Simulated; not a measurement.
**MnO (Fm-3m): which magnetic order lies lowest**

Aim: at the geometry relaxed with parallel moments, start MnO (Fm-3m) in several magnetic orders and compare their energies.

Computed with an electronic-structure code (DFT PBE, scalar-relativistic, plane waves, PAW, unless a step's input says otherwise).

**1. Starting point**

It takes space group Fm-3m (No. 225, cubic). The conventional cell has a = 4.440 Å, b = 4.440 Å, c = 4.440 Å, α = 90.00°, β = 90.00°, γ = 90.00°. Mn (site symmetry m-3m) is surrounded by 6 O at 2.22 Å. O (site symmetry m-3m) has 6 Mn at 2.22 Å as nearest neighbours.

Structure file:

```cif
data_structure
_symmetry_space_group_name_H-M 'Fm-3m'
_symmetry_Int_Tables_number 225
_cell_length_a 4.4401
_cell_length_b 4.4401
_cell_length_c 4.4401
_cell_angle_alpha 90.000
_cell_angle_beta 90.000
_cell_angle_gamma 90.000
_cell_volume 87.53
loop_
_atom_site_label
_atom_site_type_symbol
_atom_site_symmetry_multiplicity
_atom_site_Wyckoff_symbol
_atom_site_fract_x
_atom_site_fract_y
_atom_site_fract_z
_atom_site_occupancy
Mn1 Mn 4 a 0.00000 0.00000 0.00000 1
O1 O 4 b 0.50000 0.00000 0.00000 1
```

This cell comes from an earlier session at PBE: 10.942 Å³/atom at -0.06 GPa, on a 14×14×14 mesh.

**2. Ferromagnetic, larger cell**

input.yaml reads:

```yaml
crystal:
  lattice:
    - [0.0, 2.2200320392, -2.2200320392]
    - [0.0, 2.2200320392, 2.2200320392]
    - [4.4400640784, 0.0, 0.0]
  atoms:
    - { symbol: Mn, position: [0.0, 0.0, 0.0], spin: 5.0 }
    - { symbol: O, position: [0.0, 1.0, 0.5] }
    - { symbol: Mn, position: [0.5, 0.5, 0.5], spin: 5.0 }
    - { symbol: O, position: [0.5, 1.5, 1.0] }
basis:
  ecutwfc: 420
  ecutrho_ratio: 4
kpoints:
  mp_grid: { grid: [8, 8, 6] }
hamiltonian:
  xc: pbe
scf:
  occupations: { method: gaussian, width: 0.05 }
  lower_state_search: "off"
output:
  forces: true
  stress: true
  eigenvalues: true
  populations: true
magnetization:
  spin_polarized: true
```

Started as:

```
> dft run input.yaml --threads 2 --pin off --max-ram 5120MiB --backend cpu --events-out ev --progress --plain --runs-dir out
```

The log of the run (excerpt; [...] marks lines left out):

```text
Warning: RAYON_NUM_THREADS=2 ignored (pool sized by the plan → 2); use --threads N
[...]
Pseudopotentials: kind: paw
Pseudopotential: Mn, paw, valence charge 15, recommended cutoff 420 eV (normal), Mn.paw
Pseudopotential: O, paw, valence charge 6, recommended cutoff 420 eV (normal), O.paw
Functional definition: PBE
[...]
Crystal: 4 atoms, lattice volume = 43.766 Å³
Basis set: ecut = 420 eV, 855 PW (Γ), exchange–correlation on 48×48×60 points (8 copies of the dense FFT grid, shifted against one another)
Bands: 32, of which v1, the nominal top of the filled ones, is band 21 counted from 1 (20 counted from 0)
Symmetry: 32 space group operations
Space group: Fm-3m (ITA 225), of the structure as read, at distance tolerance 3.5e-5 Å
Magnetic group: BNS 225.116 (UNI 1618), of the structure as read, at distance tolerance 3.5e-5 Å
k-points: 60 of 384
[...]
Starting moments: Σ|m| = 10 μB on 2 of 4 sites
[...]
SCF iter   1: F=—  HF=-8936.624877 eV  |F-HF|=—  |Δ(HF+E_count)|=         —  Δρ=1.78e-1 (↑9.39e-2 ↓1.78e-1)  dr2=2.86e1  dr2_m=9.87e-1  M=8.182 μB ∫|m|=8.182 μB  β_m=0.30  ethr=3.10e-3  ⟨swp⟩=4.5  Hψ=12921  notcnv=0
[...]
spin=Collinear: Kerker preconditioning applied to the charge; magnetization (m = ρ↑ − ρ↓) channel mixes plain (no charge-response kernel on spin).
[...]
spin-set hold released at iteration 2 (the charge has settled, or the pull on large starting moments outlasts its swing): the magnetisation degrees of freedom join the quasi-Newton model from the next iteration; the mixer history was flushed
[...]
SCF iter  10: F=-8932.345649 eV  HF=-8932.345649 eV  |F-HF|=6.83e-9  |Δ(HF+E_count)|=   4.39e-7  Δρ=4.34e-6 (↑3.58e-6 ↓4.34e-6)  dr2=5.74e-9  dr2_m=3.09e-9  M=9.543 μB ∫|m|=9.543 μB  ethr=2.38e-10  ⟨swp⟩=8.8  Hψ=17586  notcnv=0
[...]
SCF converged after 10 iterations
Magnetization: 9.5427 μB (25.7713 up, 16.2287 down)
Absolute magnetization: 9.5427 μB (∫|ρ↑−ρ↓|, with the PAW one-centre terms)
Spin contamination: 0.0217 ħ² per cell (⟨S²⟩ above its minimum at these occupations)
Per-site moments (μB) at R_I (Å): [(4.045442181504756, 0.9157632161700001), (0.23360906066505135, 0.9157632161700001), (4.045442181504757, 0.9157632161700001), (0.2336090606650514, 0.9157632161700001)]
Free energy (F): -8932.345649 eV
[...]
E sigma→0 (E₀):  -8932.344664 eV
Entropy (-TS):   -0.001969 eV (-0.492 meV/atom)
Fermi energy:    13.444959 eV
[...]
--- Forces (eV/Å), atoms counted from 1 ---
  atom   1  Mn     0.00000000    -0.00000000     0.00000000
  atom   2  O      0.00000000    -0.00000000     0.00000000
  atom   3  Mn     0.00000000    -0.00000000    -0.00000000
  atom   4  O      0.00000000    -0.00000000    -0.00000000
[...]
--- Stress (GPa, compression-positive) ---
       -0.156333       0.000000       0.000000
        0.000000       0.695854      -0.000000
        0.000000      -0.000000       0.695854
  P = ⅓ Tr σ = 0.4118 GPa (4.118 kbar)
--- Band table (eV; the first three rows and the last of 120) ---
[...]
--- Löwdin populations: 4 sites ---
  site symbol       q [e]    m [muB]
     0     Mn     13.8586     4.4735
     1      O      7.0236     0.2835
     2     Mn     13.8586     4.4735
     3      O      7.0236     0.2835
  spilling = 0.005607 (of n_electrons = 42.000000)
```

It took 7 s on 2 threads of Intel Xeon Platinum 8175M at 2.50GHz (Skylake/Cascade Lake), shared host; peak memory 0.45 GiB.

This gives: volume 10.942 Å³/atom, pressure 0.41 GPa, no gap, moments in the atoms' spheres Mn 4.05; O 0.23 μB.

**3. Antiferromagnetic, propagation vector (1, 0, 0)**

input.yaml: that of step 2 with these lines changed.

```diff
@@ -8,3 +8,3 @@
     - { symbol: O, position: [0.0, 1.0, 0.5] }
-    - { symbol: Mn, position: [0.5, 0.5, 0.5], spin: 5.0 }
+    - { symbol: Mn, position: [0.5, 0.5, 0.5], spin: -5.0 }
     - { symbol: O, position: [0.5, 1.5, 1.0] }
```

Started as:

```
> dft run input.yaml --threads 2 --pin off --max-ram 5120MiB --backend cpu --events-out ev --progress --plain --runs-dir out
```

The log of the run:

```text
Warning: RAYON_NUM_THREADS=2 ignored (pool sized by the plan → 2); use --threads N
Engine: dft, x86_64-unknown-linux-gnu
[... 4 set-up lines as earlier in the session ...]
  parameter kappa = 0.804
  parameter beta = 0.06672455060314922
  exchange = pbe_x(kappa = kappa, mu = beta*pi^2/3)
  correlation = pbe_c(beta = beta)
Crystal: 4 atoms, lattice volume = 43.766 Å³
Basis set: ecut = 420 eV, 855 PW (Γ), exchange–correlation on 48×48×60 points (8 copies of the dense FFT grid, shifted against one another)
Bands: 32, of which v1, the nominal top of the filled ones, is band 21 counted from 1 (20 counted from 0)
Symmetry: 16 space group operations
Space group: P4/mmm (ITA 123), of the structure as read, at distance tolerance 3.5e-5 Å
Magnetic group: BNS 123.350 (UNI 1010), of the structure as read, at distance tolerance 3.5e-5 Å
k-points: 60 of 384
Non-local potential: Mn, projectors of the file, l = 0: 3, l = 1: 2, l = 2: 3, l = 3: 1
Non-local potential: O, projectors of the file, l = 0: 2, l = 1: 2, l = 2: 1
PAW form: soft (Blöchl's): semilocal exchange-correlation on the pseudo side does not see the compensation charge
PAW one-centre angular grid: Mn, 590 points (default); XC on 64 Gauss nodes
PAW one-centre angular grid: O, 110 points (default); XC on 64 Gauss nodes
Initial density: superposition of atomic densities (chi_scale 0.1, normalization cell, long waves kept (reshape's long-wave potential 0.00 eV rms))
Starting moments: Σ|m| = 10 μB on 2 of 4 sites
Starting magnetic order: antiferromagnet; a translation exchanges its spin sublattices: spin-degenerate at every k-point
Initial wavefunctions: pseudopotential atomic-orbital guess
Functional: x = pbe(κ = 0.804, μ = 0.2195149727645171), c = pbe(β = 0.06672455060314922)
SCF iter   1: F=—  HF=-8936.648297 eV  |F-HF|=—  |Δ(HF+E_count)|=         —  Δρ=1.40e-1 (↑1.40e-1 ↓1.40e-1)  dr2=2.83e1  dr2_m=8.08e-1  M=0.000 μB ∫|m|=7.977 μB  β_m=0.30  ethr=3.10e-3  ⟨swp⟩=4.2  Hψ=6657  notcnv=0  defer=3
preconditioner: auto → Kerker (q_TF=auto, 2.710 Å⁻¹)  [metal: Δε(μ)=0.004 eV  Ē_g=11.489 eV  σ=0.050 eV  W_gap=0.05  n_scr=14 (ndim 8)  ℏωp=28.6 eV  f_vac=0.000  D(μ)=4.20/eV (n_scr^D=48)]
spin=Collinear: Kerker preconditioning applied to the charge; magnetization (m = ρ↑ − ρ↓) channel mixes plain (no charge-response kernel on spin).
SCF iter   2: F=—  HF=-8932.720553 eV  |F-HF|=—  |Δ(HF+E_count)|=    3.93e0  Δρ=2.71e-2 (↑2.71e-2 ↓2.71e-2)  dr2=1.12e0  dr2_m=1.69e-2  M=0.000 μB ∫|m|=9.359 μB  β_m=0.30  ethr=3.10e-3  ⟨swp⟩=3.0  Hψ=4377  notcnv=0  defer=279
Mixer restart at iter 2: flushing history
spin-set hold released at iteration 2 (the charge has settled, or the pull on large starting moments outlasts its swing): the magnetisation degrees of freedom join the quasi-Newton model from the next iteration; the mixer history was flushed
SCF iter   3: F=—  HF=-8932.570808 eV  |F-HF|=—  |Δ(HF+E_count)|=   1.50e-1  Δρ=1.90e-2 (↑1.90e-2 ↓1.90e-2)  dr2=5.41e-1  dr2_m=1.30e-2  M=0.000 μB ∫|m|=9.356 μB  β_m=0.64  ethr=2.67e-3  ⟨swp⟩=2.0  Hψ=2723  notcnv=0  defer=286
SCF iter   4: F=—  HF=-8932.486820 eV  |F-HF|=—  |Δ(HF+E_count)|=   8.40e-2  Δρ=4.63e-3 (↑4.63e-3 ↓4.63e-3)  dr2=1.89e-2  dr2_m=2.26e-3  M=0.000 μB ∫|m|=9.346 μB  β_m=0.76  ethr=1.29e-3  ⟨swp⟩=2.5  Hψ=2697  notcnv=0  defer=294
SCF iter   5: F=—  HF=-8932.502181 eV  |F-HF|=—  |Δ(HF+E_count)|=   1.54e-2  Δρ=2.77e-3 (↑2.77e-3 ↓2.77e-3)  dr2=6.11e-3  dr2_m=5.93e-4  M=0.000 μB ∫|m|=9.344 μB  β_m=0.85  ethr=4.50e-5  ⟨swp⟩=2.4  Hψ=3639  notcnv=0  defer=292
SCF iter   6: F=—  HF=-8932.503711 eV  |F-HF|=—  |Δ(HF+E_count)|=   1.53e-3  Δρ=1.60e-3 (↑1.60e-3 ↓1.60e-3)  dr2=3.04e-3  dr2_m=2.96e-5  M=0.000 μB ∫|m|=9.334 μB  β_m=0.67  ethr=1.46e-5  ⟨swp⟩=2.0  Hψ=3137  notcnv=0  defer=292
SCF iter   7: F=—  HF=-8932.503208 eV  |F-HF|=—  |Δ(HF+E_count)|=   5.03e-4  Δρ=3.75e-4 (↑3.75e-4 ↓3.75e-4)  dr2=1.30e-4  dr2_m=1.62e-5  M=0.000 μB ∫|m|=9.341 μB  β_m=0.84  ethr=7.24e-6  ⟨swp⟩=2.0  Hψ=2587  notcnv=0  defer=292
SCF iter   8: F=—  HF=-8932.503368 eV  |F-HF|=—  |Δ(HF+E_count)|=   1.60e-4  Δρ=1.09e-4 (↑1.09e-4 ↓1.09e-4)  dr2=6.73e-6  dr2_m=2.20e-6  M=0.000 μB ∫|m|=9.341 μB  β_m=0.82  ethr=3.10e-7  ⟨swp⟩=2.0  Hψ=2360  notcnv=0  defer=292
SCF iter   9: F=—  HF=-8932.503084 eV  |F-HF|=—  |Δ(HF+E_count)|=   2.84e-4  Δρ=4.65e-5 (↑4.65e-5 ↓4.65e-5)  dr2=6.62e-7  dr2_m=5.94e-7  M=0.000 μB ∫|m|=9.341 μB  β_m=0.91  ethr=1.60e-8  ⟨swp⟩=2.0  Hψ=2767  notcnv=0  defer=292
SCF iter  10: F=-8932.503085 eV  HF=-8932.503085 eV  |F-HF|=7.46e-9  |Δ(HF+E_count)|=   5.30e-7  Δρ=4.83e-6 (↑4.83e-6 ↓4.83e-6)  dr2=1.31e-8  dr2_m=2.07e-9  M=0.000 μB ∫|m|=9.340 μB  ethr=2.38e-10  ⟨swp⟩=8.8  Hψ=9498  notcnv=0
SCF 1 converged in 10 iterations: F = -8932.503085 eV  dr2 = 1.31e-8
SCF converged after 10 iterations
Magnetization: 0.0000 μB (21.0000 up, 21.0000 down)
Absolute magnetization: 9.3405 μB (∫|ρ↑−ρ↓|, with the PAW one-centre terms)
Spin contamination: 4.7992 ħ² per cell (⟨S²⟩ above its minimum at these occupations)
Per-site moments (μB) at R_I (Å): [(4.097365757553931, 0.9157632161700001), (-0.09261627038865115, 0.9157632161700001), (-4.097365757553931, 0.9157632161700001), (0.09261627038865101, 0.9157632161700001)]
Free energy (F): -8932.503085 eV
Harris-Foulkes:  -8932.503085 eV  (|F-HF|=7.46e-9)
Internal energy: -8932.501109 eV  (E = F + TS)
E sigma→0 (E₀):  -8932.502097 eV
Entropy (-TS):   -0.001976 eV (-0.494 meV/atom)
Fermi energy:    13.665979 eV
--- Per-component energies (eV) ---
  E_band       = -493.800945
  E_kinetic    = 947.805880
  E_local      = -4451.851214  (includes V_loc(G=0)·N_el)
  E_nonlocal   = 605.030204
  E_hartree    = 1784.446705
  E_xc         = -369.248326
  E_vxc        = -471.693833  (∫ρ·V_xc dr)
  E_paw        = -2931.673357  (= ΣΔE_a)
  E_vpaw       = -691.982437  (= ΣTr[D̂ρ^β])
  E_aug_tail   = 0.004773  (compensation charges beyond the density's cutoff)
  E_ewald      = -4517.015774
  E_smearing   = -0.001976  (= −TS)
  E_closure    = -0.000000  (closes the sum)
  Σ components = -8932.503085   (vs F -8932.503085, Δ=0.00e0)
--- Forces (eV/Å), atoms counted from 1 ---
  atom   1  Mn     0.00000000     0.00000000    -0.00000000
  atom   2  O      0.00000000     0.00000000     0.00000000
  atom   3  Mn     0.00000000     0.00000000    -0.00000000
  atom   4  O      0.00000000     0.00000000    -0.00000000
  max |Σ_I F_I| component: 4.34e-30 eV/Å
--- Stress (GPa, compression-positive) ---
       -0.127410       0.000000       0.000000
        0.000000       1.577652      -0.000000
        0.000000       0.000000       1.577652
  P = ⅓ Tr σ = 1.0093 GPa (10.093 kbar)
--- Band table (eV; the first three rows and the last of 120) ---
  k-point 0 ↑: bands = ["-68.2373", "-63.4066", "-37.0306", "-36.9779", "-36.9779", "-32.3006", "-32.2367", "-32.2367", "-6.5669", "-5.6060", "6.7697", "8.9289", "8.9289", "9.5891", "9.9563", "9.9683", "9.9683", "10.6464", "10.6464", "10.9087", "11.0393", "13.4993", "13.5160", "15.1162", "15.1162", "15.1595", "15.2514", "19.6111", "21.7746", "24.7174", "27.7229", "27.7229"]
  k-point 1 ↑: bands = ["-68.2373", "-63.4067", "-37.0308", "-36.9779", "-36.9779", "-32.3010", "-32.2368", "-32.2368", "-6.4904", "-5.6479", "6.7031", "8.9328", "8.9328", "9.0805", "9.6075", "9.7124", "9.7124", "10.9114", "10.9161", "10.9161", "11.4512", "13.4673", "14.1673", "15.1545", "15.1718", "15.1718", "15.4162", "19.4674", "22.1671", "24.7415", "27.1890", "27.6598"]
  k-point 2 ↑: bands = ["-68.2373", "-63.4067", "-37.0310", "-36.9778", "-36.9778", "-32.3018", "-32.2368", "-32.2368", "-6.2928", "-5.7764", "6.6746", "7.9392", "8.9644", "8.9644", "9.3700", "9.3700", "9.6452", "10.9170", "11.2648", "11.2648", "11.7424", "13.4024", "15.0562", "15.1447", "15.2836", "15.2836", "16.1611", "18.9433", "23.4570", "24.8039", "26.4777", "27.5772"]
  k-point 59 ↓: bands = ["-68.2329", "-63.4013", "-37.0257", "-37.0071", "-37.0071", "-32.2951", "-32.2730", "-32.2730", "-5.6042", "-5.4325", "7.3733", "7.3733", "7.4057", "7.4057", "7.4249", "8.0663", "11.0345", "11.0345", "11.3559", "11.4155", "12.5214", "14.7004", "14.7004", "15.6215", "15.8845", "16.3513", "20.5695", "22.3283", "22.3470", "22.3470", "22.4915", "22.4915"]
--- Löwdin populations: 4 sites ---
  site symbol       q [e]    m [muB]
     0     Mn     13.8371     4.5358
     1      O      7.0430    -0.1113
     2     Mn     13.8371    -4.5358
     3      O      7.0430     0.1113
  spilling = 0.005709 (of n_electrons = 42.000000)
```

It took 4.3 s on 2 threads of Intel Xeon Platinum 8175M at 2.50GHz (Skylake/Cascade Lake), shared host; peak memory 0.45 GiB.

This gives: volume 10.942 Å³/atom, pressure 1.01 GPa, no gap, moments in the atoms' spheres Mn 4.10, -4.10; O -0.09, 0.09 μB.

In this order, neighbours among magnetic atoms: 4 of 12 parallel, 6 of 6 parallel (shell by shell, nearest first).

**4. Ferromagnetic, larger cell**

input.yaml reads:

```yaml
crystal:
  lattice:
    - [-2.2200320392, -2.2200320392, 4.4400640784]
    - [-4.4400640784, -2.2200320392, 2.2200320392]
    - [-2.2200320392, -4.4400640784, 2.2200320392]
  atoms:
    - { symbol: Mn, position: [0.0, 0.0, 0.0], spin: 5.0 }
    - { symbol: O, position: [1.25, -0.75, -0.75] }
    - { symbol: Mn, position: [0.5, 0.5, 0.5], spin: 5.0 }
    - { symbol: O, position: [1.75, -0.25, -0.25] }
basis:
  ecutwfc: 420
  ecutrho_ratio: 4
kpoints:
  mp_grid: { grid: [10, 10, 10] }
hamiltonian:
  xc: pbe
scf:
  occupations: { method: gaussian, width: 0.05 }
  lower_state_search: "off"
output:
  forces: true
  stress: true
  eigenvalues: true
  populations: true
magnetization:
  spin_polarized: true
```

Started as:

```
> dft run input.yaml --threads 2 --pin off --max-ram 5120MiB --backend cpu --events-out ev --progress --plain --runs-dir out
```

The log of the run:

```text
Warning: RAYON_NUM_THREADS=2 ignored (pool sized by the plan → 2); use --threads N
basis.fft_grid_basis auto: the FFT boxes are laid along the combinations [[1, 0, -1], [0, 1, -1], [0, 0, 1]] of the cell's own vectors, 3.140, 3.140 and 5.438 Å long. The dense box has 24×24×40 points. Along the cell's own vectors, as sized, it would have 40×40×40, 2.78 times as many. Of the 24 symmetry operations that the crystal satisfies within crystal.symmetry.tolerance (time reversal apart; of a slab, those that keep its plane) the dense box along the cell's own vectors carries 24, and the one as laid loses 16 of those. basis.fft_grid_basis: typed keeps the cell's own vectors: state it where this run's energies or levels are differenced outside the engine with another run's, or held beside a run that keeps those vectors.
[... 9 set-up lines as earlier in the session ...]
Crystal: 4 atoms, lattice volume = 43.766 Å³
Basis set: ecut = 420 eV, 845 PW (Γ), FFT grids on a1−a3, a2−a3, a3, exchange–correlation on 48×48×80 points (8 copies of the dense FFT grid, shifted against one another)
Bands: 32, of which v1, the nominal top of the filled ones, is band 21 counted from 1 (20 counted from 0)
Symmetry: 24 space group operations
[... 1 set-up line as earlier in the session ...]
Magnetic group: BNS 225.116 (UNI 1618), of the structure as read, at distance tolerance 3.5e-5 Å
k-points: 116 of 1000
[... 6 set-up lines as earlier in the session ...]
Starting moments: Σ|m| = 10 μB on 2 of 4 sites
[... 2 set-up lines as earlier in the session ...]
SCF iter   1: F=—  HF=-8936.641256 eV  |F-HF|=—  |Δ(HF+E_count)|=         —  Δρ=1.80e-1 (↑9.45e-2 ↓1.80e-1)  dr2=2.91e1  dr2_m=1.03e0  M=8.124 μB ∫|m|=8.124 μB  β_m=0.30  ethr=3.10e-3  ⟨swp⟩=4.6  Hψ=25210  notcnv=0  defer=2
preconditioner: auto → Kerker (q_TF=auto, 2.710 Å⁻¹)  [metal: Δε(μ)=0.018 eV  Ē_g=11.515 eV  σ=0.050 eV  W_gap=0.19  n_scr=16 (ndim 8)  ℏωp=28.6 eV  f_vac=0.000  D(μ)=3.54/eV (n_scr^D=36)]
spin=Collinear: Kerker preconditioning applied to the charge; magnetization (m = ρ↑ − ρ↓) channel mixes plain (no charge-response kernel on spin).
SCF iter   2: F=—  HF=-8932.565881 eV  |F-HF|=—  |Δ(HF+E_count)|=    4.08e0  Δρ=3.15e-2 (↑3.15e-2 ↓2.97e-2)  dr2=1.18e0  dr2_m=8.76e-2  M=9.624 μB ∫|m|=9.624 μB  β_m=0.30  ethr=3.10e-3  ⟨swp⟩=3.0  Hψ=17260  notcnv=0  defer=775
Mixer restart at iter 2: flushing history
spin-set hold released at iteration 2 (the charge has settled, or the pull on large starting moments outlasts its swing): the magnetisation degrees of freedom join the quasi-Newton model from the next iteration; the mixer history was flushed
SCF iter   3: F=—  HF=-8932.413624 eV  |F-HF|=—  |Δ(HF+E_count)|=   1.52e-1  Δρ=2.26e-2 (↑2.11e-2 ↓2.26e-2)  dr2=5.69e-1  dr2_m=5.73e-2  M=9.613 μB ∫|m|=9.613 μB  β_m=0.65  ethr=2.81e-3  ⟨swp⟩=2.0  Hψ=10393  notcnv=0  defer=724
SCF iter   4: F=—  HF=-8932.328608 eV  |F-HF|=—  |Δ(HF+E_count)|=   8.50e-2  Δρ=4.88e-3 (↑4.35e-3 ↓4.88e-3)  dr2=1.82e-2  dr2_m=2.90e-3  M=9.588 μB ∫|m|=9.588 μB  β_m=0.74  ethr=1.36e-3  ⟨swp⟩=2.2  Hψ=11791  notcnv=0  defer=722
SCF iter   5: F=—  HF=-8932.342143 eV  |F-HF|=—  |Δ(HF+E_count)|=   1.35e-2  Δρ=3.69e-3 (↑3.69e-3 ↓2.01e-3)  dr2=7.70e-3  dr2_m=5.35e-4  M=9.583 μB ∫|m|=9.583 μB  β_m=0.82  ethr=4.34e-5  ⟨swp⟩=2.1  Hψ=12482  notcnv=0  defer=716
SCF iter   6: F=—  HF=-8932.343568 eV  |F-HF|=—  |Δ(HF+E_count)|=   1.43e-3  Δρ=1.52e-3 (↑1.52e-3 ↓1.46e-3)  dr2=2.62e-3  dr2_m=1.41e-5  M=9.578 μB ∫|m|=9.578 μB  β_m=0.69  ethr=1.83e-5  ⟨swp⟩=2.6  Hψ=12391  notcnv=0  defer=716
SCF iter   7: F=—  HF=-8932.343225 eV  |F-HF|=—  |Δ(HF+E_count)|=   3.43e-4  Δρ=4.32e-4 (↑4.32e-4 ↓3.03e-4)  dr2=1.40e-4  dr2_m=1.48e-5  M=9.582 μB ∫|m|=9.582 μB  β_m=0.84  ethr=6.25e-6  ⟨swp⟩=2.0  Hψ=10112  notcnv=0  defer=715
SCF iter   8: F=—  HF=-8932.343386 eV  |F-HF|=—  |Δ(HF+E_count)|=   1.61e-4  Δρ=1.29e-4 (↑1.29e-4 ↓6.60e-5)  dr2=4.28e-6  dr2_m=2.37e-6  M=9.582 μB ∫|m|=9.582 μB  β_m=0.83  ethr=3.34e-7  ⟨swp⟩=2.2  Hψ=9967  notcnv=0  defer=715
SCF iter   9: F=—  HF=-8932.343399 eV  |F-HF|=—  |Δ(HF+E_count)|=   1.24e-5  Δρ=3.71e-5 (↑3.71e-5 ↓1.90e-5)  dr2=3.13e-7  dr2_m=2.30e-7  M=9.582 μB ∫|m|=9.582 μB  β_m=0.92  ethr=1.02e-8  ⟨swp⟩=2.0  Hψ=9557  notcnv=0  defer=715
SCF iter  10: F=-8932.343399 eV  HF=-8932.343399 eV  |F-HF|=4.14e-9  |Δ(HF+E_count)|=   3.70e-7  Δρ=2.63e-6 (↑2.08e-6 ↓2.63e-6)  dr2=1.85e-9  dr2_m=1.14e-9  M=9.582 μB ∫|m|=9.582 μB  ethr=2.38e-10  ⟨swp⟩=8.9  Hψ=33385  notcnv=0
SCF 1 converged in 10 iterations: F = -8932.343399 eV  dr2 = 1.85e-9
SCF converged after 10 iterations
Magnetization: 9.5815 μB (25.7908 up, 16.2092 down)
Absolute magnetization: 9.5815 μB (∫|ρ↑−ρ↓|, with the PAW one-centre terms)
Spin contamination: 0.0207 ħ² per cell (⟨S²⟩ above its minimum at these occupations)
Per-site moments (μB) at R_I (Å): [(4.057864787495068, 0.9157632161700001), (0.23698185042314046, 0.9157632161700001), (4.057864787495066, 0.9157632161699999), (0.23698185042313977, 0.9157632161699999)]
Free energy (F): -8932.343399 eV
Harris-Foulkes:  -8932.343399 eV  (|F-HF|=4.14e-9)
Internal energy: -8932.341560 eV  (E = F + TS)
E sigma→0 (E₀):  -8932.342480 eV
Entropy (-TS):   -0.001839 eV (-0.460 meV/atom)
Fermi energy:    13.483762 eV
--- Per-component energies (eV) ---
  E_band       = -492.128053
  E_kinetic    = 948.382405
  E_local      = -4454.305471  (includes V_loc(G=0)·N_el)
  E_nonlocal   = 605.446667
  E_hartree    = 1786.373829
  E_xc         = -369.152240
  E_vxc        = -471.590992  (∫ρ·V_xc dr)
  E_paw        = -2932.075744  (= ΣΔE_a)
  E_vpaw       = -692.811451  (= ΣTr[D̂ρ^β])
  E_aug_tail   = 0.004766  (compensation charges beyond the density's cutoff)
  E_ewald      = -4517.015774
  E_smearing   = -0.001839  (= −TS)
  E_closure    = -0.000000  (closes the sum)
  Σ components = -8932.343399   (vs F -8932.343399, Δ=0.00e0)
--- Forces (eV/Å), atoms counted from 1 ---
  atom   1  Mn    -0.00000000     0.00000000     0.00000000
  atom   2  O     -0.00000000     0.00000000     0.00000000
  atom   3  Mn    -0.00000000     0.00000000     0.00000000
  atom   4  O      0.00000000     0.00000000     0.00000000
  max |Σ_I F_I| component: 1.04e-28 eV/Å
--- Stress (GPa, compression-positive) ---
        0.832983       0.024023      -0.024023
        0.024023       0.832983      -0.024023
       -0.024023      -0.024023       0.832983
  P = ⅓ Tr σ = 0.8330 GPa (8.330 kbar)
--- Band table (eV; the first three rows and the last of 232) ---
[... 4 lines left out ...]
--- Löwdin populations: 4 sites ---
  site symbol       q [e]    m [muB]
     0     Mn     13.8560     4.4884
     1      O      7.0261     0.2875
     2     Mn     13.8560     4.4884
     3      O      7.0261     0.2875
  spilling = 0.005612 (of n_electrons = 42.000000)
```

It took 13 s on 2 threads of Intel Xeon Platinum 8175M at 2.50GHz (Skylake/Cascade Lake), shared host; peak memory 0.55 GiB.

Result: volume 10.942 Å³/atom, pressure 0.83 GPa, metallic, moments in the atoms' spheres Mn 4.06; O 0.24 μB.

(Part 1 of 2 ends here.)
